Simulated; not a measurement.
# FeCo3: where the electrons are, part 4 of 4

Aim: see in FeCo3 how the density differs from that of free atoms, which states sit where, where an added electron goes, how the density follows a moved atom, how compression changes the bonding charge and how the functional moves the density. The geometry is as listed and is not relaxed.

DFT PBE, scalar-relativistic, plane waves, PAW. Earlier steps stand in the parts before.

**8. The same cell with r2SCAN**

Input file input.yaml:

```yaml
crystal:
  lattice:
    - [3.53570262, 0.0, 0.0]
    - [0.0, 3.53570262, 0.0]
    - [0.0, 0.0, 3.53570262]
  atoms:
    - { symbol: Fe, position: [0.0, 0.0, 0.0], spin: 2.63 }
    - { symbol: Co, position: [0.5, 0.5, 0.0], spin: 1.69 }
    - { symbol: Co, position: [0.5, 0.0, 0.5], spin: 1.69 }
    - { symbol: Co, position: [0.0, 0.5, 0.5], spin: 1.69 }
magnetization:
  spin_polarized: true
basis:
  ecutwfc: 500
  fft_grid_basis: typed
kpoints:
  mp_grid: { grid: [10, 10, 10] }
hamiltonian:
  xc: r2scan
  pseudopotentials: { kind: paw }
scf:
  occupations: { method: gaussian, width: 0.05 }
output:
  forces: true
  stress: true
  eigenvalues: true
  bader: true
  write_density: true
  volumetric_format: npy
  populations: true
```

Launch:

```console
dft run input.yaml --threads 2 --pin off --max-ram 4096MiB --backend cpu --events-out ev --progress --plain --runs-dir out
```

The program printed:

```text
Warning: RAYON_NUM_THREADS=2 ignored (pool sized by the plan → 2); use --threads N
Engine: dft, aarch64-unknown-linux-gnu
Pseudopotentials: kind: paw
Pseudopotential: Fe, paw, valence charge 16, recommended cutoff 500 eV (meta_gga), Fe.paw
Pseudopotential: Co, paw, valence charge 17, recommended cutoff 500 eV (meta_gga), Co.paw
Functional definition: r2SCAN
  parameter k0 = 0.174
  parameter k1 = 0.065
  parameter a1 = 4.9479
  exchange = r2scan_x(k0 = k0, k1 = k1, a1 = a1)
  correlation = r2scan_c
Crystal: 4 atoms, lattice volume = 44.201 Å³
Basis set: ecut = 500 eV, 1141 PW (Γ), exchange–correlation on 108×108×108 points (64 copies of the dense FFT grid, shifted against one another)
Bands: 45, of which v1, the nominal top of the filled ones, is band 34 counted from 1 (33 counted from 0)
Symmetry: 48 space group operations
Space group: Pm-3m (ITA 221), of the structure as read, at distance tolerance 3.5e-5 Å
Magnetic group: BNS 221.92 (UNI 1594), of the structure as read, at distance tolerance 3.5e-5 Å
k-points: 56 of 1000
Non-local potential: Fe, projectors of the file, l = 0: 3, l = 1: 2, l = 2: 3, l = 3: 1
Non-local potential: Co, projectors of the file, l = 0: 3, l = 1: 2, l = 2: 3, l = 3: 1
PAW form: soft (Blöchl's): semilocal exchange-correlation on the pseudo side does not see the compensation charge
PAW frozen core: Fe, regenerated for the run's functional (the file was generated under x = pbe(κ = 0.804, μ = 0.2195149727645171), c = pbe(β = 0.06672455060314922))
PAW frozen core: Co, regenerated for the run's functional (the file was generated under x = pbe(κ = 0.804, μ = 0.2195149727645171), c = pbe(β = 0.06672455060314922))
PAW one-centre angular grid: Fe, 590 points (default); XC on 160 Gauss nodes
PAW one-centre angular grid: Co, 590 points (default); XC on 160 Gauss nodes
Initial density: superposition of atomic densities (chi_scale 0.1, normalization cell)
Starting moments: Σ|m| = 7.7 μB on 4 of 4 sites
Initial wavefunctions: pseudopotential atomic-orbital guess
Functional: x = r2scan, c = r2scan; τ floored in thin density (d = 2e-4 eV/Å³)
SCF iter   1: F=—  HF=-19878.381725 eV  |F-HF|=—  |Δ(HF+E_count)|=         —  Δρ=1.09e-1 (↑1.05e-2 ↓1.09e-1)  dr2=3.56e0  dr2_τ=3.17e-2  dr2_m=1.11e0  M=7.792 μB ∫|m|=8.119 μB  β_m=1.00  ethr=3.10e-3  ⟨swp⟩=5.7  Hψ=16930  notcnv=0  defer=5
Mixer restart at iter 1: flushing history
preconditioner: auto → Kerker (q_TF=auto, 2.924 Å⁻¹)  [metal: Δε(μ)=0.011 eV  Ē_g=8.570 eV  σ=0.050 eV  W_gap=0.12  n_scr=18 (ndim 8)  ℏωp=33.0 eV  f_vac=0.000  D(μ)=3.95/eV (n_scr^D=56)]
spin=Collinear: Kerker preconditioning applied to the charge; magnetization (m = ρ↑ − ρ↓) channel mixes plain (no charge-response kernel on spin).
SCF iter   2: F=—  HF=-19877.732623 eV  |F-HF|=—  |Δ(HF+E_count)|=   6.49e-1  Δρ=3.21e-2 (↑1.16e-2 ↓3.21e-2)  dr2=2.90e-1  dr2_τ=2.90e-2  dr2_m=1.42e-1  M=7.873 μB ∫|m|=8.595 μB  β_m=1.00  ethr=3.10e-3  ⟨swp⟩=2.6  Hψ=8763  notcnv=0  defer=412  κ⁻¹=1.0e0(r=1)
SCF iter   3: F=—  HF=-19879.104517 eV  |F-HF|=—  |Δ(HF+E_count)|=         —  Δρ=5.70e-2 (↑2.59e-2 ↓5.70e-2)  dr2=4.70e-1  dr2_τ=6.76e-3  dr2_m=6.14e-1  M=8.826 μB ∫|m|=9.751 μB  β_m=1.00  ethr=4.32e-4  ⟨swp⟩=2.5  Hψ=8363  notcnv=0  defer=411
Mixer restart at iter 3: flushing history
SCF iter   4: F=—  HF=-19880.576841 eV  |F-HF|=—  |Δ(HF+E_count)|=    1.47e0  Δρ=6.45e-2 (↑3.25e-2 ↓6.45e-2)  dr2=2.01e0  dr2_τ=7.43e-3  dr2_m=1.91e-1  M=8.254 μB ∫|m|=9.345 μB  β_m=1.00  ethr=7.46e-5  ⟨swp⟩=3.0  Hψ=11519  notcnv=0  defer=399
SCF iter   5: F=—  HF=-19880.482113 eV  |F-HF|=—  |Δ(HF+E_count)|=   9.47e-2  Δρ=2.24e-2 (↑1.62e-2 ↓2.24e-2)  dr2=4.20e-1  dr2_τ=2.06e-2  dr2_m=4.36e-3  M=8.200 μB ∫|m|=9.288 μB  β_m=1.00  ethr=7.46e-5  ⟨swp⟩=3.0  Hψ=11628  notcnv=0  defer=399  κ⁻¹=1.0e0(r=1)
SCF iter   6: F=—  HF=-19880.603479 eV  |F-HF|=—  |Δ(HF+E_count)|=   1.21e-1  Δρ=7.75e-3 (↑6.64e-3 ↓7.75e-3)  dr2=7.71e-2  dr2_τ=4.30e-4  dr2_m=2.30e-4  M=8.161 μB ∫|m|=9.241 μB  β_m=1.00  ethr=7.46e-5  ⟨swp⟩=2.8  Hψ=10628  notcnv=0  defer=404  κ⁻¹=5.4e-2(r=2)
SCF iter   7: F=—  HF=-19880.624895 eV  |F-HF|=—  |Δ(HF+E_count)|=   2.14e-2  Δρ=4.24e-3 (↑3.89e-3 ↓4.24e-3)  dr2=2.50e-2  dr2_τ=3.51e-4  dr2_m=6.66e-5  M=8.142 μB ∫|m|=9.210 μB  β_m=1.00  ethr=7.46e-5  ⟨swp⟩=2.6  Hψ=8895  notcnv=0  defer=402  κ⁻¹=1.8e-3(r=3)
SCF iter   8: F=—  HF=-19880.610346 eV  |F-HF|=—  |Δ(HF+E_count)|=   1.45e-2  Δρ=3.41e-3 (↑2.43e-3 ↓3.41e-3)  dr2=3.83e-3  dr2_τ=1.55e-4  dr2_m=1.99e-4  M=8.134 μB ∫|m|=9.175 μB  β_m=1.00  ethr=3.73e-5  ⟨swp⟩=2.0  Hψ=8795  notcnv=0  defer=402  κ⁻¹=8.1e-4(r=4)
SCF iter   9: F=—  HF=-19880.614810 eV  |F-HF|=—  |Δ(HF+E_count)|=   4.46e-3  Δρ=3.03e-3 (↑2.41e-3 ↓3.03e-3)  dr2=5.85e-3  dr2_τ=4.61e-5  dr2_m=1.71e-4  M=8.134 μB ∫|m|=9.171 μB  β_m=1.00  ethr=5.72e-6  ⟨swp⟩=2.0  Hψ=9741  notcnv=0  defer=402  κ⁻¹=8.7e-5(r=5)
SCF iter  10: F=—  HF=-19880.618592 eV  |F-HF|=—  |Δ(HF+E_count)|=   3.78e-3  Δρ=2.23e-3 (↑1.68e-3 ↓2.23e-3)  dr2=2.95e-3  dr2_τ=3.17e-5  dr2_m=7.19e-5  M=8.135 μB ∫|m|=9.177 μB  β_m=1.00  ethr=5.72e-6  ⟨swp⟩=1.0  Hψ=5051  notcnv=0  defer=402  κ⁻¹=4.5e-5(r=6)
SCF iter  11: F=—  HF=-19880.621026 eV  |F-HF|=—  |Δ(HF+E_count)|=   2.43e-3  Δρ=3.34e-4 (↑3.34e-4 ↓3.15e-4)  dr2=1.84e-4  dr2_τ=1.79e-6  dr2_m=4.25e-6  M=8.138 μB ∫|m|=9.191 μB  β_m=1.00  ethr=4.41e-6  ⟨swp⟩=2.0  Hψ=9663  notcnv=0  defer=402  κ⁻¹=3.1e-6(r=7)
SCF iter  12: F=—  HF=-19880.621316 eV  |F-HF|=—  |Δ(HF+E_count)|=   2.89e-4  Δρ=2.24e-4 (↑1.95e-4 ↓2.24e-4)  dr2=2.72e-5  dr2_τ=1.51e-6  dr2_m=1.62e-6  M=8.137 μB ∫|m|=9.186 μB  β_m=1.00  ethr=2.75e-7  ⟨swp⟩=2.0  Hψ=8162  notcnv=0  defer=402  κ⁻¹=1.3e-6(r=8)
SCF iter  13: F=—  HF=-19880.621218 eV  |F-HF|=—  |Δ(HF+E_count)|=   9.71e-5  Δρ=2.66e-4 (↑2.66e-4 ↓2.35e-4)  dr2=5.75e-5  dr2_τ=3.87e-7  dr2_m=2.36e-6  M=8.137 μB ∫|m|=9.183 μB  β_m=1.00  ethr=4.07e-8  ⟨swp⟩=2.0  Hψ=8632  notcnv=0  defer=402  κ⁻¹=6.9e-6(r=8)
SCF iter  14: F=—  HF=-19880.621342 eV  |F-HF|=—  |Δ(HF+E_count)|=   1.24e-4  Δρ=7.58e-5 (↑5.95e-5 ↓7.58e-5)  dr2=4.66e-6  dr2_τ=1.16e-7  dr2_m=1.47e-7  M=8.137 μB ∫|m|=9.185 μB  β_m=1.00  ethr=4.07e-8  ⟨swp⟩=2.0  Hψ=8770  notcnv=0  defer=402  κ⁻¹=6.4e-6(r=8)
SCF iter  15: F=—  HF=-19880.621351 eV  |F-HF|=—  |Δ(HF+E_count)|=   8.32e-6  Δρ=4.87e-5 (↑2.58e-5 ↓4.87e-5)  dr2=1.67e-6  dr2_τ=8.86e-9  dr2_m=1.47e-7  M=8.137 μB ∫|m|=9.186 μB  β_m=1.00  ethr=6.96e-9  ⟨swp⟩=2.0  Hψ=8638  notcnv=0  defer=402  κ⁻¹=2.8e-6(r=8)
SCF iter  16: F=—  HF=-19880.621351 eV  |F-HF|=—  |Δ(HF+E_count)|=   4.85e-7  Δρ=2.14e-5 (↑2.14e-5 ↓2.11e-5)  dr2=5.18e-7  dr2_τ=8.77e-9  dr2_m=3.01e-9  M=8.137 μB ∫|m|=9.186 μB  β_m=1.00  ethr=2.49e-9  ⟨swp⟩=1.8  Hψ=6442  notcnv=0  defer=402  κ⁻¹=1.1e-5(r=8)
SCF iter  17: F=—  HF=-19880.621351 eV  |F-HF|=—  |Δ(HF+E_count)|=   1.73e-7  Δρ=3.48e-5 (↑1.82e-5 ↓3.48e-5)  dr2=9.09e-7  dr2_τ=9.94e-9  dr2_m=5.37e-8  M=8.137 μB ∫|m|=9.186 μB  β_m=1.00  ethr=7.73e-10  ⟨swp⟩=2.0  Hψ=8456  notcnv=0  defer=402  κ⁻¹=3.3e-6(r=8)
SCF iter  18: F=—  HF=-19880.621352 eV  |F-HF|=—  |Δ(HF+E_count)|=   2.50e-7  Δρ=7.57e-6 (↑6.71e-6 ↓7.57e-6)  dr2=5.79e-8  dr2_τ=8.78e-10  dr2_m=1.76e-9  M=8.137 μB ∫|m|=9.186 μB  β_m=1.00  ethr=7.73e-10  ⟨swp⟩=2.0  Hψ=8813  notcnv=0  defer=402  κ⁻¹=2.3e-6(r=8)
SCF iter  19: F=—  HF=-19880.621352 eV  |F-HF|=—  |Δ(HF+E_count)|=   3.37e-7  Δρ=4.48e-6 (↑2.82e-6 ↓4.48e-6)  dr2=8.07e-9  dr2_τ=1.56e-10  dr2_m=8.11e-10  M=8.137 μB ∫|m|=9.186 μB  β_m=1.00  ethr=8.64e-11  ⟨swp⟩=2.0  Hψ=8455  notcnv=0  defer=402  κ⁻¹=1.7e-5(r=8)
SCF iter  20: F=—  HF=-19880.621352 eV  |F-HF|=—  |Δ(HF+E_count)|=   2.33e-7  Δρ=4.12e-6 (↑2.10e-6 ↓4.12e-6)  dr2=1.19e-8  dr2_τ=8.55e-11  dr2_m=8.61e-10  M=8.137 μB ∫|m|=9.186 μB  β_m=1.00  ethr=1.21e-11  ⟨swp⟩=2.1  Hψ=8818  notcnv=0  defer=402  κ⁻¹=5.8e-6(r=8)
SCF iter  21: F=-19880.621352 eV  HF=-19880.621352 eV  |F-HF|=4.58e-10  |Δ(HF+E_count)|=   3.61e-8  Δρ=8.62e-7 (↑7.84e-7 ↓8.62e-7)  dr2=3.49e-10  dr2_τ=2.83e-11  dr2_m=9.34e-12  M=8.137 μB ∫|m|=9.186 μB  ethr=1.21e-11  ⟨swp⟩=7.3  Hψ=20660  notcnv=0
SCF 1 converged in 21 iterations: F = -19880.621352 eV  dr2 = 3.49e-10
this state was not tested for a lower state beside it, because the mixer in use, unlike msr1, does not test its closes by its own steps (another_mixer; see scf.mixing.algorithm and scf.lower_state_search)
SCF converged after 21 iterations
Magnetization: 8.1372 μB (37.5686 up, 29.4314 down)
Absolute magnetization: 9.1906 μB (∫|ρ↑−ρ↓|, with the PAW one-centre terms)
Spin contamination: 0.2753 ħ² per cell (⟨S²⟩ above its minimum at these occupations)
Per-site moments (μB) at R_I (Å): [(2.913968386270158, 1.0312992107801802), (1.893199297415137, 1.0312992107801802), (1.8931992974151373, 1.0312992107801802), (1.8931992974151355, 1.0312992107801802)]
Free energy (F): -19880.621352 eV
Harris-Foulkes:  -19880.621352 eV  (|F-HF|=4.58e-10)
Internal energy: -19880.619279 eV  (E = F + TS)
E sigma→0 (E₀):  -19880.620315 eV
Entropy (-TS):   -0.002073 eV (-0.518 meV/atom)
Fermi energy:    18.743900 eV
--- Per-component energies (eV) ---
  E_band       = -1047.879764
  E_kinetic    = 1710.477983
  E_local      = -10624.273829  (includes V_loc(G=0)·N_el)
  E_nonlocal   = 1593.511293
  E_hartree    = 4459.623803
  E_xc         = -585.811903
  E_vxc        = -857.460566  (∫ρ·V_xc dr)
  E_paw        = -5951.924736  (= ΣΔE_a)
  E_vpaw       = -1845.641179  (= ΣTr[D̂ρ^β])
  E_aug_tail   = 0.000377  (compensation charges beyond the density's cutoff)
  E_vtau       = 56.258059  (kinetic-family band-sum trace: ∫τ·v_τ [+ j·A + Jᵃ·Aᵃ] dr)
  E_ewald      = -10481.047173
  E_core_change = -1.175094  (= ΣΔE_core)
  E_smearing   = -0.002073  (= −TS)
  E_closure    = -0.000000  (closes the sum)
  Σ components = -19880.621352   (vs F -19880.621352, Δ=0.00e0)
--- Forces (eV/Å), atoms counted from 1 ---
  atom   1  Fe    -0.00000000     0.00000000    -0.00000000
  atom   2  Co    -0.00000000     0.00000000    -0.00000000
  atom   3  Co    -0.00000000    -0.00000000    -0.00000000
  atom   4  Co     0.00000000    -0.00000000     0.00000000
  max |Σ_I F_I| component: 1.20e-28 eV/Å
--- Stress (GPa, compression-positive) ---
        0.012974      -0.000000       0.000000
        0.000000       0.012974       0.000000
        0.000000       0.000000       0.012974
  P = ⅓ Tr σ = 0.0130 GPa (0.130 kbar)
--- Band table (eV; the first three rows and the last of 112) ---
  k-point 0 ↑: bands = ["-81.6273", "-81.5790", "-81.5790", "-73.9584", "-43.5789", "-43.5789", "-43.5789", "-43.3177", "-43.3177", "-43.3177", "-43.3070", "-43.3070", "-43.3070", "-38.6411", "-38.6411", "-38.6411", "9.2332", "12.5789", "12.5789", "12.6631", "13.3975", "13.3975", "13.3975", "15.3600", "15.3600", "15.3600", "16.1316", "16.1316", "16.9042", "16.9416", "16.9416", "17.5316", "17.5316", "17.5316", "17.7032", "17.7032", "17.7032", "21.0527", "21.0527", "21.0527", "28.0632", "28.0632", "28.1160", "33.4985", "33.4985"]
  k-point 1 ↑: bands = ["-81.6262", "-81.5801", "-81.5790", "-73.9584", "-43.5770", "-43.5770", "-43.5755", "-43.3185", "-43.3185", "-43.3179", "-43.3106", "-43.3079", "-43.3079", "-38.6419", "-38.6413", "-38.6413", "9.3696", "12.6246", "12.6487", "12.7232", "13.4412", "13.4499", "13.4499", "15.3071", "15.4010", "15.4010", "16.0844", "16.1499", "16.8510", "16.8807", "16.9135", "17.2954", "17.2954", "17.5318", "17.5675", "17.5675", "17.7033", "20.3422", "21.4591", "21.4591", "28.0919", "28.1205", "28.9826", "32.9122", "32.9122"]
  k-point 2 ↑: bands = ["-81.6232", "-81.5831", "-81.5790", "-73.9584", "-43.5718", "-43.5718", "-43.5663", "-43.3216", "-43.3216", "-43.3205", "-43.3184", "-43.3096", "-43.3096", "-38.6438", "-38.6417", "-38.6417", "9.7712", "12.7182", "12.8440", "12.9111", "13.5691", "13.6072", "13.6072", "15.1554", "15.5217", "15.5217", "15.9530", "16.2031", "16.6742", "16.6742", "16.6808", "16.7074", "16.8526", "17.3420", "17.3420", "17.5321", "17.7035", "18.8636", "22.4248", "22.4248", "28.1820", "28.1923", "31.0373", "31.4499", "31.4499"]
  k-point 55 ↓: bands = ["-78.5116", "-78.5116", "-78.5116", "-69.5209", "-40.6085", "-40.4561", "-40.4561", "-40.4561", "-40.3065", "-40.3065", "-40.2478", "-40.2478", "-40.2478", "-34.2494", "-34.2494", "-34.2494", "14.0714", "14.0738", "14.0738", "14.0738", "17.5718", "17.7100", "17.7100", "17.7100", "17.8810", "17.8810", "17.8810", "17.9239", "17.9239", "18.1521", "18.1521", "18.1521", "20.3441", "20.3441", "20.3441", "20.7564", "20.7564", "20.7564", "20.8909", "20.8909", "26.2700", "26.2700", "26.2700", "26.4776", "39.9206"]
--- Löwdin populations: 4 sites ---
  site symbol       q [e]    m [muB]
     0     Fe     15.7337     2.9310
     1     Co     16.7578     1.8760
     2     Co     16.7578     1.8760
     3     Co     16.7578     1.8760
  spilling = 0.014821 (of n_electrons = 67.000000)
--- Bader charges: 4 sites ---
  site symbol  charge [e]  shift [e]    m [muB]
     0     Fe      0.2840     0.0012     2.8538
     1     Co     -0.0947     0.0004     1.7611
     2     Co     -0.0947     0.0004     1.7611
     3     Co     -0.0947     0.0004     1.7611
  estimated error of the sums over rays = 3.4e-4 e
```

It took 90 s on 2 threads of Arm Neoverse N1, shared host; peak memory 0.62 GiB.

Density with r2SCAN less that of the base run, valid outside the PAW spheres.

The difference in a lattice plane of the grid's cell (edges 3.54 and 3.54 Å, at 0.000 of the third edge), which holds Fe and Co.

Values in 10⁻³ e/Å³, 12 rows by 12 columns:
```
  16.40    7.82   -4.92   -8.21    1.94    6.66    7.63    6.66    1.94   -8.21   -4.92    7.82
  -7.55   -4.92   -8.25   -5.78    0.13    0.09   -1.70    0.09    0.13   -5.78   -8.25   -4.92
  -8.60   -8.21   -5.78   -2.24   -1.77  -15.28  -31.83  -15.28   -1.77   -2.24   -5.78   -8.21
   2.23    1.94    0.13   -1.77   13.21   -7.51 -113.46   -7.51   13.21   -1.77    0.13    1.94
   8    6.66    0.09  -15.28   -7.51   50.46   -9.99   50.46   -7.51  -15.28    0.09    6.66
  10.03    7.63   -1.70  -31.83 -113.46   -9.99  158.45   -9.99 -113.46  -31.83   -1.70    7.63
   8    6.66    0.09  -15.28   -7.51   50.46   -9.99   50.46   -7.51  -15.28    0.09    6.66
   2.23    1.94    0.13   -1.77   13.21   -7.51 -113.46   -7.51   13.21   -1.77    0.13    1.94
  -8.60   -8.21   -5.78   -2.24   -1.77  -15.28  -31.83  -15.28   -1.77   -2.24   -5.78   -8.21
  -7.55   -4.92   -8.25   -5.78    0.13    0.09   -1.70    0.09    0.13   -5.78   -8.25   -4.92
  16.40    7.82   -4.92   -8.21    1.94    6.66    7.63    6.66    1.94   -8.21   -4.92    7.82
  55.30   16.40   -7.55   -8.60    2.23    8   10.03    8    2.23   -8.60   -7.55   16.40
```
Columns run along the first of these edges and rows up along the second, over one cell in 12 and 12 even steps from the bottom left corner. Atoms in the plane (fractional): Fe at (0.00, 0.00), Co at (0.50, 0.50).

**What differs between the two levels of theory?**

- Bader charges are Fe +0.23 and Co −0.08 e with PBE and Fe +0.28 and Co −0.10 e with r2SCAN.
- The integrated |spin density| goes from 8.0 to 9.2 μB a cell.

**9. Results**

This closing draws on all 4 parts.

| quantity | value |
| --- | --- |
| gap on the mesh | none (metal) |
| pressure | 1.8 GPa |
| Bader charges | Fe +0.23, Co -0.08 e |
| moment | 7.47 μB/cell |
| the states at the Fermi level | Co 3d (80 %) and Fe 3d (15 %) |
| stiffness against the shift of Co3 | 8.8 eV/Å² |
| at 94 % volume | 17.1 GPa, gap none (metal), Bader Fe +0.23, Co -0.07 e |
| with r2SCAN | gap none (metal), 0.0 GPa, 90 s against 50 s |

**Reading.** Co–Fe (2.50 Å): Δρ is +0.02 e/Å³ at the midpoint. Co–Co (2.50 Å): Δρ is +0.01 e/Å³ at the midpoint. In space (atomic cells sized by Bader volumes, not orbital character) the change of density that the added electron brings, screening included, divides as Co about 75 % and Fe about 25 %; this need not match the band edge's orbital character. Co–Fe goes from 2.50 to 2.45 Å with the volume, and the deformation density at its midpoint stays at +0.02 e/Å³.
